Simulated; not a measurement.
# Sn3Se: symmetry broken, then relaxed, part 3 of 4

The task, for Sn3Se: relax the cell, break the symmetry and see whether a relaxation comes back and disturb the structure and relax it again.

DFT PBE+D3(BJ), scalar-relativistic, plane waves, PAW. The steps go on from the part before.

### Step 7. Relaxing from there

Contents of input.yaml:

```yaml
crystal:
  lattice:
    - [-0.2149206546, 3.835166657, 4.0045632165]
    - [3.9575921799, -0.0649535404, 3.8545961024]
    - [3.3631684762, 3.090775839, 0.5294701634]
  atoms:
    - { symbol: Sn, position: [0.2546177696, 0.2701655652, 0.2658800535] }
    - { symbol: Sn, position: [0.6703324955, 0.7705765964, 0.7740373995] }
    - { symbol: Sn, position: [0.5684811464, 0.4285142915, 0.4761067732] }
    - { symbol: Se, position: [0.0065685885, 0.0307435469, -0.0160242262] }
basis:
  ecutwfc: 420
kpoints:
  mp_grid: { grid: [8, 8, 8] }
hamiltonian:
  xc: pbe
  dispersion: d3bj
scf:
  occupations: { method: gaussian, width: 0.15 }
output:
  forces: true
  stress: true
  eigenvalues: true
relax:
  adjacent_minimum: "off"
  f_tol: 0.01
  max_steps: 80
  cell: { stress_tol: 0.1 }
```

Command:

```
$ dft run input.yaml --threads 2 --pin off --max-ram 5120MiB --backend cpu --events-out ev --progress --plain --runs-dir out
```

The log of the run:

```text
Warning: RAYON_NUM_THREADS=2 ignored (pool sized by the plan → 2); use --threads N
Engine: dft, aarch64-unknown-linux-gnu
Pseudopotentials: kind: paw
Pseudopotential: Sn, paw, valence charge 14, recommended cutoff 420 eV (normal), Sn.paw
Pseudopotential: Se, paw, valence charge 16, recommended cutoff 420 eV (normal), Se.paw
Functional definition: PBE
  parameter kappa = 0.804
  parameter beta = 0.06672455060314922
  exchange = pbe_x(kappa = kappa, mu = beta*pi^2/3)
  correlation = pbe_c(beta = beta)
Crystal: 4 atoms, lattice volume = 94.108 Å³
Basis set: ecut = 420 eV, 1855 PW (Γ), exchange–correlation on 80×80×64 points (8 copies of the dense FFT grid, shifted against one another)
Bands: 35, of which v1, the nominal top of the filled ones, is band 29 counted from 1 (28 counted from 0)
Symmetry: 1 space group operations
Space group: P1 (ITA 1), of the structure as read, at distance tolerance 4.5e-5 Å
k-points: 260 of 512 (time reversal used)
Non-local potential: Sn, projectors of the file, l = 0: 2, l = 1: 2, l = 2: 2, l = 3: 2
Non-local potential: Se, projectors of the file, l = 0: 2, l = 1: 2, l = 2: 3, l = 3: 1
PAW form: soft (Blöchl's): semilocal exchange-correlation on the pseudo side does not see the compensation charge
PAW one-centre angular grid: Sn, 590 points (default); XC on 64 Gauss nodes
PAW one-centre angular grid: Se, 590 points (default); XC on 64 Gauss nodes
Initial density: superposition of atomic densities (neutral atoms: chi_scale 0, normalization atom), corrected by the library's trained network
Initial wavefunctions: pseudopotential atomic-orbital guess
Functional: x = pbe(κ = 0.804, μ = 0.2195149727645171), c = pbe(β = 0.06672455060314922)
SCF iter   1: F=—  HF=-23541.478626 eV  |F-HF|=—  |Δ(HF+E_count)|=         —  Δρ=2.02e-3  dr2=6.09e-3  ethr=1.77e-3  ⟨swp⟩=7.3  Hψ=44013  notcnv=0
preconditioner: auto → Kerker (q_TF=auto, 2.517 Å⁻¹)  [metal: Δε(μ)=0.006 eV  Ē_g=18.669 eV  σ=0.150 eV  W_gap=0.02  n_scr=20 (ndim 8)  ℏωp=26.5 eV  f_vac=0.000  D(μ)=2.21/eV (n_scr^D=14)]
SCF iter   2: F=—  HF=-23541.478175 eV  |F-HF|=—  |Δ(HF+E_count)|=   4.51e-4  Δρ=1.29e-3  dr2=2.53e-3  ethr=1.05e-5  ⟨swp⟩=2.0  Hψ=12239  notcnv=0
SCF iter   3: F=—  HF=-23541.477949 eV  |F-HF|=—  |Δ(HF+E_count)|=   2.26e-4  Δρ=2.11e-4  dr2=9.75e-5  ethr=4.36e-6  ⟨swp⟩=2.0  Hψ=10889  notcnv=0
SCF iter   4: F=—  HF=-23541.477925 eV  |F-HF|=—  |Δ(HF+E_count)|=   2.42e-5  Δρ=1.10e-4  dr2=1.54e-5  ethr=1.68e-7  ⟨swp⟩=2.0  Hψ=16394  notcnv=0
SCF iter   5: F=—  HF=-23541.477925 eV  |F-HF|=—  |Δ(HF+E_count)|=   2.86e-7  Δρ=4.32e-5  dr2=2.92e-6  ethr=2.66e-8  ⟨swp⟩=2.0  Hψ=16382  notcnv=0
SCF iter   6: F=—  HF=-23541.477924 eV  |F-HF|=—  |Δ(HF+E_count)|=   1.80e-7  Δρ=1.60e-5  dr2=4.55e-7  ethr=5.04e-9  ⟨swp⟩=2.0  Hψ=16376  notcnv=0
SCF iter   7: F=-23541.477925 eV  HF=-23541.477925 eV  |F-HF|=7.06e-9  |Δ(HF+E_count)|=   4.98e-8  Δρ=5.31e-6  dr2=4.96e-8  ethr=1.72e-10  ⟨swp⟩=8.7  Hψ=36054  notcnv=0
SCF 1 converged in 7 iterations: F = -23541.477925 eV  dr2 = 4.96e-8
relax step   1: F+E_penalty+E_count = -23541.47792450 eV  Δ(F+E_penalty+E_count) = +0.000e0 eV  max|allowed force component| = 2.475e0 eV/Å  Δτ_max = 0.0000 Å  P = +14.133 GPa  Ω = 94.108 Å³  (7 SCF iters, dr2 threshold 1.00e-7 eV, accepted)
Crystal: 4 atoms, lattice volume = 100.903 Å³
Basis set: ecut = 420 eV, 1967 PW (Γ), exchange–correlation on 80×80×64 points (8 copies of the dense FFT grid, shifted against one another)
Initial density: handed on by an earlier stage of this run
Initial wavefunctions: those handed on with the density
iter 1 solved again at ethr=1.64e-4 eV; its pass at ethr=3.10e-3 eV (dr2=9.52e-2 eV) is discarded
SCF iter   1: F=—  HF=-23542.619902 eV  |F-HF|=—  |Δ(HF+E_count)|=         —  Δρ=8.04e-3  dr2=9.40e-2  ethr=1.64e-4  ⟨swp⟩=1.6  Hψ=55594  notcnv=0
preconditioner: auto → Kerker (q_TF=auto, 2.488 Å⁻¹)  [metal: Δε(μ)=0.002 eV  Ē_g=18.343 eV  σ=0.150 eV  W_gap=0.01  n_scr=20 (ndim 8)  ℏωp=25.6 eV  f_vac=0.000  D(μ)=2.37/eV (n_scr^D=14)]
SCF iter   2: F=—  HF=-23542.602273 eV  |F-HF|=—  |Δ(HF+E_count)|=   1.76e-2  Δρ=4.29e-3  dr2=3.06e-2  ethr=1.62e-4  ⟨swp⟩=1.2  Hψ=10751  notcnv=0
SCF iter   3: F=—  HF=-23542.595789 eV  |F-HF|=—  |Δ(HF+E_count)|=   6.48e-3  Δρ=1.03e-3  dr2=2.24e-3  ethr=5.27e-5  ⟨swp⟩=2.0  Hψ=16650  notcnv=0
SCF iter   4: F=—  HF=-23542.595218 eV  |F-HF|=—  |Δ(HF+E_count)|=   5.71e-4  Δρ=4.85e-4  dr2=3.66e-4  ethr=3.87e-6  ⟨swp⟩=2.0  Hψ=16675  notcnv=0
SCF iter   5: F=—  HF=-23542.595124 eV  |F-HF|=—  |Δ(HF+E_count)|=   9.38e-5  Δρ=1.69e-4  dr2=4.65e-5  ethr=6.31e-7  ⟨swp⟩=2.0  Hψ=16653  notcnv=0
SCF iter   6: F=—  HF=-23542.595122 eV  |F-HF|=—  |Δ(HF+E_count)|=   2.42e-6  Δρ=6.80e-5  dr2=7.40e-6  ethr=8.03e-8  ⟨swp⟩=2.0  Hψ=16653  notcnv=0
SCF iter   7: F=—  HF=-23542.595123 eV  |F-HF|=—  |Δ(HF+E_count)|=   4.43e-7  Δρ=1.59e-5  dr2=5.14e-7  ethr=1.28e-8  ⟨swp⟩=2.0  Hψ=11467  notcnv=0
SCF iter   8: F=-23542.595123 eV  HF=-23542.595123 eV  |F-HF|=1.61e-8  |Δ(HF+E_count)|=   7.06e-8  Δρ=5.92e-6  dr2=6.29e-8  ethr=6.90e-10  ⟨swp⟩=6.8  Hψ=41674  notcnv=0
SCF 2 converged in 8 iterations: F = -23542.595123 eV  dr2 = 6.29e-8
relax step   2: F+E_penalty+E_count = -23542.59512256 eV  Δ(F+E_penalty+E_count) = -1.117e0 eV  max|allowed force component| = 6.364e-1 eV/Å  Δτ_max = 0.1242 Å  P = +4.863 GPa  Ω = 100.903 Å³  energy of the carried Pulay correction = -2.039e-3 eV  (8 SCF iters, dr2 threshold 4.00e-7 eV, accepted)
Crystal: 4 atoms, lattice volume = 103.303 Å³
Basis set: ecut = 420 eV, 2007 PW (Γ), exchange–correlation on 80×80×64 points (8 copies of the dense FFT grid, shifted against one another)
iter 1 solved again at ethr=1.63e-4 eV; its pass at ethr=3.10e-3 eV (dr2=9.43e-2 eV) is discarded
SCF iter   1: F=—  HF=-23543.030961 eV  |F-HF|=—  |Δ(HF+E_count)|=         —  Δρ=1.05e-2  dr2=9.43e-2  ethr=1.63e-4  ⟨swp⟩=1.0  Hψ=56375  notcnv=0
preconditioner: auto → Kerker (q_TF=auto, 2.478 Å⁻¹)  [metal: Δε(μ)=0.013 eV  Ē_g=18.232 eV  σ=0.150 eV  W_gap=0.05  n_scr=22 (ndim 8)  ℏωp=25.3 eV  f_vac=0.000  D(μ)=2.64/eV (n_scr^D=14)]
SCF iter   2: F=—  HF=-23543.006671 eV  |F-HF|=—  |Δ(HF+E_count)|=   2.43e-2  Δρ=5.43e-3  dr2=2.76e-2  ethr=1.63e-4  ⟨swp⟩=2.1  Hψ=11207  notcnv=0
SCF iter   3: F=—  HF=-23542.999536 eV  |F-HF|=—  |Δ(HF+E_count)|=   7.13e-3  Δρ=8.11e-4  dr2=9.28e-4  ethr=4.75e-5  ⟨swp⟩=2.0  Hψ=17951  notcnv=0
SCF iter   4: F=—  HF=-23542.999603 eV  |F-HF|=—  |Δ(HF+E_count)|=   6.67e-5  Δρ=2.55e-4  dr2=1.30e-4  ethr=1.60e-6  ⟨swp⟩=2.0  Hψ=16663  notcnv=0
SCF iter   5: F=—  HF=-23542.999562 eV  |F-HF|=—  |Δ(HF+E_count)|=   4.07e-5  Δρ=9.94e-5  dr2=2.22e-5  ethr=2.24e-7  ⟨swp⟩=2.0  Hψ=16670  notcnv=0
SCF iter   6: F=—  HF=-23542.999560 eV  |F-HF|=—  |Δ(HF+E_count)|=   2.63e-6  Δρ=4.58e-5  dr2=4.67e-6  ethr=3.82e-8  ⟨swp⟩=2.0  Hψ=16665  notcnv=0
SCF iter   7: F=—  HF=-23542.999559 eV  |F-HF|=—  |Δ(HF+E_count)|=   2.88e-7  Δρ=1.72e-5  dr2=5.55e-7  ethr=8.05e-9  ⟨swp⟩=2.0  Hψ=16674  notcnv=0
SCF iter   8: F=-23542.999559 eV  HF=-23542.999559 eV  |F-HF|=1.04e-8  |Δ(HF+E_count)|=   2.54e-8  Δρ=4.87e-6  dr2=5.15e-8  ethr=6.90e-10  ⟨swp⟩=6.8  Hψ=41699  notcnv=0
SCF 3 converged in 8 iterations: F = -23542.999559 eV  dr2 = 5.15e-8
relax step   3: F+E_penalty+E_count = -23542.99955935 eV  Δ(F+E_penalty+E_count) = -4.044e-1 eV  max|allowed force component| = 4.348e-1 eV/Å  Δτ_max = 0.1948 Å  P = +1.886 GPa  Ω = 103.303 Å³  energy of the carried Pulay correction = -2.725e-3 eV  (8 SCF iters, dr2 threshold 4.00e-7 eV, accepted)
[... from here on, the SCF cycles and remarks between the steps are left out ...]
relax step   4: F+E_penalty+E_count = -23543.21153680 eV  Δ(F+E_penalty+E_count) = -2.120e-1 eV  max|allowed force component| = 3.860e-1 eV/Å  Δτ_max = 0.1752 Å  P = +1.855 GPa  Ω = 103.336 Å³  energy of the carried Pulay correction = -2.735e-3 eV  (7 SCF iters, dr2 threshold 4.00e-7 eV, accepted)
relax step   5: F+E_penalty+E_count = -23543.37504692 eV  Δ(F+E_penalty+E_count) = -1.635e-1 eV  max|allowed force component| = 3.160e-1 eV/Å  Δτ_max = 0.1593 Å  P = +1.425 GPa  Ω = 103.920 Å³  energy of the carried Pulay correction = -2.899e-3 eV  (8 SCF iters, dr2 threshold 4.00e-7 eV, accepted)
relax step   6: F+E_penalty+E_count = -23543.45378099 eV  Δ(F+E_penalty+E_count) = -7.873e-2 eV  max|allowed force component| = 3.625e-1 eV/Å  Δτ_max = 0.1250 Å  P = -0.147 GPa  Ω = 107.104 Å³  energy of the carried Pulay correction = -3.779e-3 eV  (8 SCF iters, dr2 threshold 4.00e-7 eV, accepted)
relax step   7: F+E_penalty+E_count = -23543.59114134 eV  Δ(F+E_penalty+E_count) = -1.374e-1 eV  max|allowed force component| = 1.739e-1 eV/Å  Δτ_max = 0.1535 Å  P = -0.126 GPa  Ω = 107.172 Å³  energy of the carried Pulay correction = -3.798e-3 eV  (8 SCF iters, dr2 threshold 4.00e-7 eV, accepted)
relax step   8: F+E_penalty+E_count = -23543.67556100 eV  Δ(F+E_penalty+E_count) = -8.442e-2 eV  max|allowed force component| = 1.370e-1 eV/Å  Δτ_max = 0.1092 Å  P = -0.531 GPa  Ω = 107.622 Å³  energy of the carried Pulay correction = -3.920e-3 eV  (8 SCF iters, dr2 threshold 4.00e-7 eV, accepted)
relax step   9: F+E_penalty+E_count = -23543.65576812 eV  Δ(F+E_penalty+E_count) = +1.979e-2 eV  max|allowed force component| = 5.667e-1 eV/Å  Δτ_max = 0.1129 Å  P = +1.621 GPa  Ω = 104.143 Å³  energy of the carried Pulay correction = -2.962e-3 eV  (7 SCF iters, dr2 threshold 4.00e-7 eV, rejected (line search))
relax step  10: F+E_penalty+E_count = -23543.70701941 eV  Δ(F+E_penalty+E_count) = -3.146e-2 eV  max|allowed force component| = 6.958e-2 eV/Å  Δτ_max = 0.0952 Å  P = -0.279 GPa  Ω = 106.760 Å³  energy of the carried Pulay correction = -3.686e-3 eV  (10 SCF iters, accepted)
relax step  11: F+E_penalty+E_count = -23543.72030753 eV  Δ(F+E_penalty+E_count) = -1.329e-2 eV  max|allowed force component| = 3.530e-2 eV/Å  Δτ_max = 0.1000 Å  P = -0.098 GPa  Ω = 106.025 Å³  energy of the carried Pulay correction = -3.484e-3 eV  (7 SCF iters, dr2 threshold 4.00e-7 eV, accepted)
relax step  12: F+E_penalty+E_count = -23543.72403407 eV  Δ(F+E_penalty+E_count) = -3.727e-3 eV  max|allowed force component| = 8.530e-3 eV/Å  Δτ_max = 0.0906 Å  P = +0.024 GPa  Ω = 105.535 Å³  energy of the carried Pulay correction = -3.349e-3 eV  (7 SCF iters, dr2 threshold 1.10e-7 eV, accepted)
relax step  13: F+E_penalty+E_count = -23543.72424138 eV  Δ(F+E_penalty+E_count) = -2.073e-4 eV  max|allowed force component| = 6.345e-3 eV/Å  Δτ_max = 0.0242 Å  P = -0.010 GPa  Ω = 105.536 Å³  energy of the carried Pulay correction = -3.349e-3 eV  (8 SCF iters, accepted)
relax step  14: F+E_penalty+E_count = -23543.72429981 eV  Δ(F+E_penalty+E_count) = -5.843e-5 eV  max|allowed force component| = 4.738e-3 eV/Å  Δτ_max = 0.0103 Å  P = +0.027 GPa  Ω = 105.463 Å³  energy of the carried Pulay correction = -3.329e-3 eV  (8 SCF iters, accepted)
relax step  15: F+E_penalty+E_count = -23543.78917079 eV  Δ(F+E_penalty+E_count) = -6.487e-2 eV  max|allowed force component| = 4.830e-3 eV/Å  Δτ_max = 0.0000 Å  P = +0.924 GPa  Ω = 105.463 Å³  stress off target by 2.45e0 GPa  SCF on the basis re-selected at this cell (its energy is not comparable with the rows above)  (7 SCF iters)
relax step  16: F+E_penalty+E_count = -23543.80763070 eV  Δ(F+E_penalty+E_count) = -1.846e-2 eV  max|allowed force component| = 4.537e-3 eV/Å  Δτ_max = 0.0232 Å  P = +0.284 GPa  Ω = 106.552 Å³  energy of the carried Pulay correction = -2.081e-4 eV  (6 SCF iters, dr2 threshold 4.00e-7 eV, accepted)
relax step  17: F+E_penalty+E_count = -23543.80966564 eV  Δ(F+E_penalty+E_count) = -2.035e-3 eV  max|allowed force component| = 3.445e-3 eV/Å  Δτ_max = 0.0044 Å  P = -0.109 GPa  Ω = 107.304 Å³  energy of the carried Pulay correction = -3.502e-4 eV  (5 SCF iters, dr2 threshold 4.00e-7 eV, accepted)
Crystal: 4 atoms, lattice volume = 107.126 Å³
Basis set: ecut = 420 eV, 2105 PW (Γ), exchange–correlation on 72×80×72 points (8 copies of the dense FFT grid, shifted against one another)
iter 1 solved again at ethr=1.96e-7 eV; its pass at ethr=3.10e-3 eV (dr2=1.14e-4 eV) is discarded
SCF iter   1: F=—  HF=-23543.809824 eV  |F-HF|=—  |Δ(HF+E_count)|=         —  Δρ=3.87e-4  dr2=1.04e-4  ethr=1.96e-7  ⟨swp⟩=2.6  Hψ=45735  notcnv=0
preconditioner: auto → Kerker (q_TF=auto, 2.463 Å⁻¹)  [metal: Δε(μ)=0.005 eV  Ē_g=18.425 eV  σ=0.150 eV  W_gap=0.02  n_scr=18 (ndim 8)  ℏωp=24.9 eV  f_vac=0.001  D(μ)=1.28/eV (n_scr^D=0)]
SCF iter   2: F=—  HF=-23543.809804 eV  |F-HF|=—  |Δ(HF+E_count)|=   1.93e-5  Δρ=2.05e-4  dr2=3.18e-5  ethr=1.80e-7  ⟨swp⟩=1.9  Hψ=14442  notcnv=0
SCF iter   3: F=—  HF=-23543.809800 eV  |F-HF|=—  |Δ(HF+E_count)|=   4.91e-6  Δρ=3.77e-5  dr2=2.49e-6  ethr=5.48e-8  ⟨swp⟩=2.0  Hψ=16465  notcnv=0
SCF iter   4: F=—  HF=-23543.809799 eV  |F-HF|=—  |Δ(HF+E_count)|=   1.16e-7  Δρ=1.47e-5  dr2=3.66e-7  ethr=4.29e-9  ⟨swp⟩=2.0  Hψ=16600  notcnv=0
SCF iter   5: F=—  HF=-23543.809799 eV  |F-HF|=—  |Δ(HF+E_count)|=   1.29e-7  Δρ=4.83e-6  dr2=4.96e-8  ethr=6.31e-10  ⟨swp⟩=2.0  Hψ=16570  notcnv=0
SCF iter   6: F=-23543.809799 eV  HF=-23543.809799 eV  |F-HF|=3.27e-10  |Δ(HF+E_count)|=  9.97e-10  Δρ=2.53e-6  dr2=1.02e-8  ethr=6.62e-11  ⟨swp⟩=5.1  Hψ=34402  notcnv=0
SCF 18 converged in 6 iterations: F = -23543.809799 eV  dr2 = 1.02e-8
relax step  18: F+E_penalty+E_count = -23543.80979932 eV  Δ(F+E_penalty+E_count) = -1.337e-4 eV  max|allowed force component| = 1.056e-3 eV/Å  Δτ_max = 0.0111 Å  P = +0.001 GPa  Ω = 107.126 Å³  energy of the carried Pulay correction = -3.148e-4 eV  (6 SCF iters, dr2 threshold 3.84e-8 eV, accepted)
Step cancelled. What follows is not a result of the run: it is the report of the last solve that finished, which converged after 6 SCF iterations.
Free energy (F): -23543.809799 eV
Harris-Foulkes:  -23543.809799 eV  (|F-HF|=3.27e-10)
Internal energy: -23543.795430 eV  (E = F + TS)
E sigma→0 (E₀):  -23543.802614 eV
Entropy (-TS):   -0.014370 eV (-3.592 meV/atom)
Fermi energy:    10.262078 eV
--- Per-component energies (eV) ---
  E_band       = -630.370133
  E_kinetic    = 678.402934
  E_local      = -5025.655886  (includes V_loc(G=0)·N_el)
  E_nonlocal   = -692.384793
  E_hartree    = 2821.253312
  E_xc         = -1252.247785
  E_vxc        = -386.758798  (∫ρ·V_xc dr)
  E_paw        = -14319.991090  (= ΣΔE_a)
  E_vpaw       = -846.476096  (= ΣTr[D̂ρ^β])
  E_aug_tail   = -0.000564  (compensation charges beyond the density's cutoff)
  E_ewald      = -5751.651946
  E_disp       = -1.519613  (pairwise vdW)
  E_smearing   = -0.014370  (= −TS)
  E_closure    = 0.000000  (closes the sum)
  Σ components = -23543.809799   (vs F -23543.809799, Δ=0.00e0)
--- Forces (eV/Å), atoms counted from 1 ---
  atom   1  Sn    -0.00015203     0.00036936    -0.00002607
  atom   2  Sn    -0.00035478     0.00048537     0.00042510
  atom   3  Sn     0.00029821    -0.00106033    -0.00027894
  atom   4  Se     0.00020326     0.00018989    -0.00011906
  max |Σ_I F_I| component: 1.57e-5 eV/Å
--- Stress (GPa, compression-positive) ---
       -0.030240      -0.000759       0.000881
       -0.000759      -0.034765      -0.001110
        0.000881      -0.001110      -0.027470
  P = ⅓ Tr σ = -0.0308 GPa (-0.308 kbar)
--- Band table (eV; the first three rows and the last of 260) ---
  k-point 0: bands = ["-37.7795", "-37.7788", "-37.7772", "-37.7772", "-37.7767", "-11.5825", "-11.5818", "-11.5196", "-11.4530", "-11.4525", "-11.4524", "-11.3453", "-11.3453", "-11.3453", "-11.2499", "-11.2494", "-11.2221", "-11.2220", "-11.2218", "-11.0029", "-3.4763", "1.3270", "5.7158", "5.7697", "6.2632", "6.2652", "6.3271", "7.8305", "7.8311", "7.8319", "12.9361", "12.9365", "12.9480", "14.3197", "14.3258"]
  k-point 1: bands = ["-37.7795", "-37.7788", "-37.7772", "-37.7772", "-37.7767", "-11.5766", "-11.5651", "-11.5127", "-11.4484", "-11.4473", "-11.4440", "-11.3472", "-11.3470", "-11.3464", "-11.2602", "-11.2533", "-11.2285", "-11.2254", "-11.2249", "-11.0199", "-3.4253", "1.2536", "5.0219", "5.2039", "6.2096", "6.5972", "6.7702", "7.7204", "8.3038", "8.4789", "13.1406", "13.2509", "13.3007", "13.6354", "13.8687"]
  k-point 2: bands = ["-37.7795", "-37.7788", "-37.7772", "-37.7772", "-37.7767", "-11.5651", "-11.5177", "-11.4893", "-11.4360", "-11.4334", "-11.4207", "-11.3522", "-11.3514", "-11.3508", "-11.2903", "-11.2655", "-11.2468", "-11.2339", "-11.2326", "-11.0642", "-3.2946", "1.1070", "3.9342", "4.6144", "6.0870", "7.2890", "7.3456", "7.4849", "9.4850", "9.5918", "12.2931", "12.3635", "13.6431", "14.2451", "15.0076"]
  k-point 259: bands = ["-37.7795", "-37.7787", "-37.7772", "-37.7772", "-37.7767", "-11.5536", "-11.4132", "-11.4116", "-11.4054", "-11.4022", "-11.3747", "-11.3713", "-11.3660", "-11.3633", "-11.3588", "-11.3195", "-11.2891", "-11.2469", "-11.2439", "-11.1348", "-3.0875", "0.9823", "2.7749", "4.1124", "5.9285", "7.2056", "8.3839", "8.8088", "10.1140", "10.3416", "12.0328", "12.9590", "13.4124", "13.5505", "14.3600"]
End of that report.
Error: SIGTERM received: cancelled by the caller after 18 completed ionic steps
```

It took 19 min on 2 threads of Arm Neoverse V1, shared host.

The run hit its time limit, so its numbers aren't used.

(Continued in part 4 of 4.)
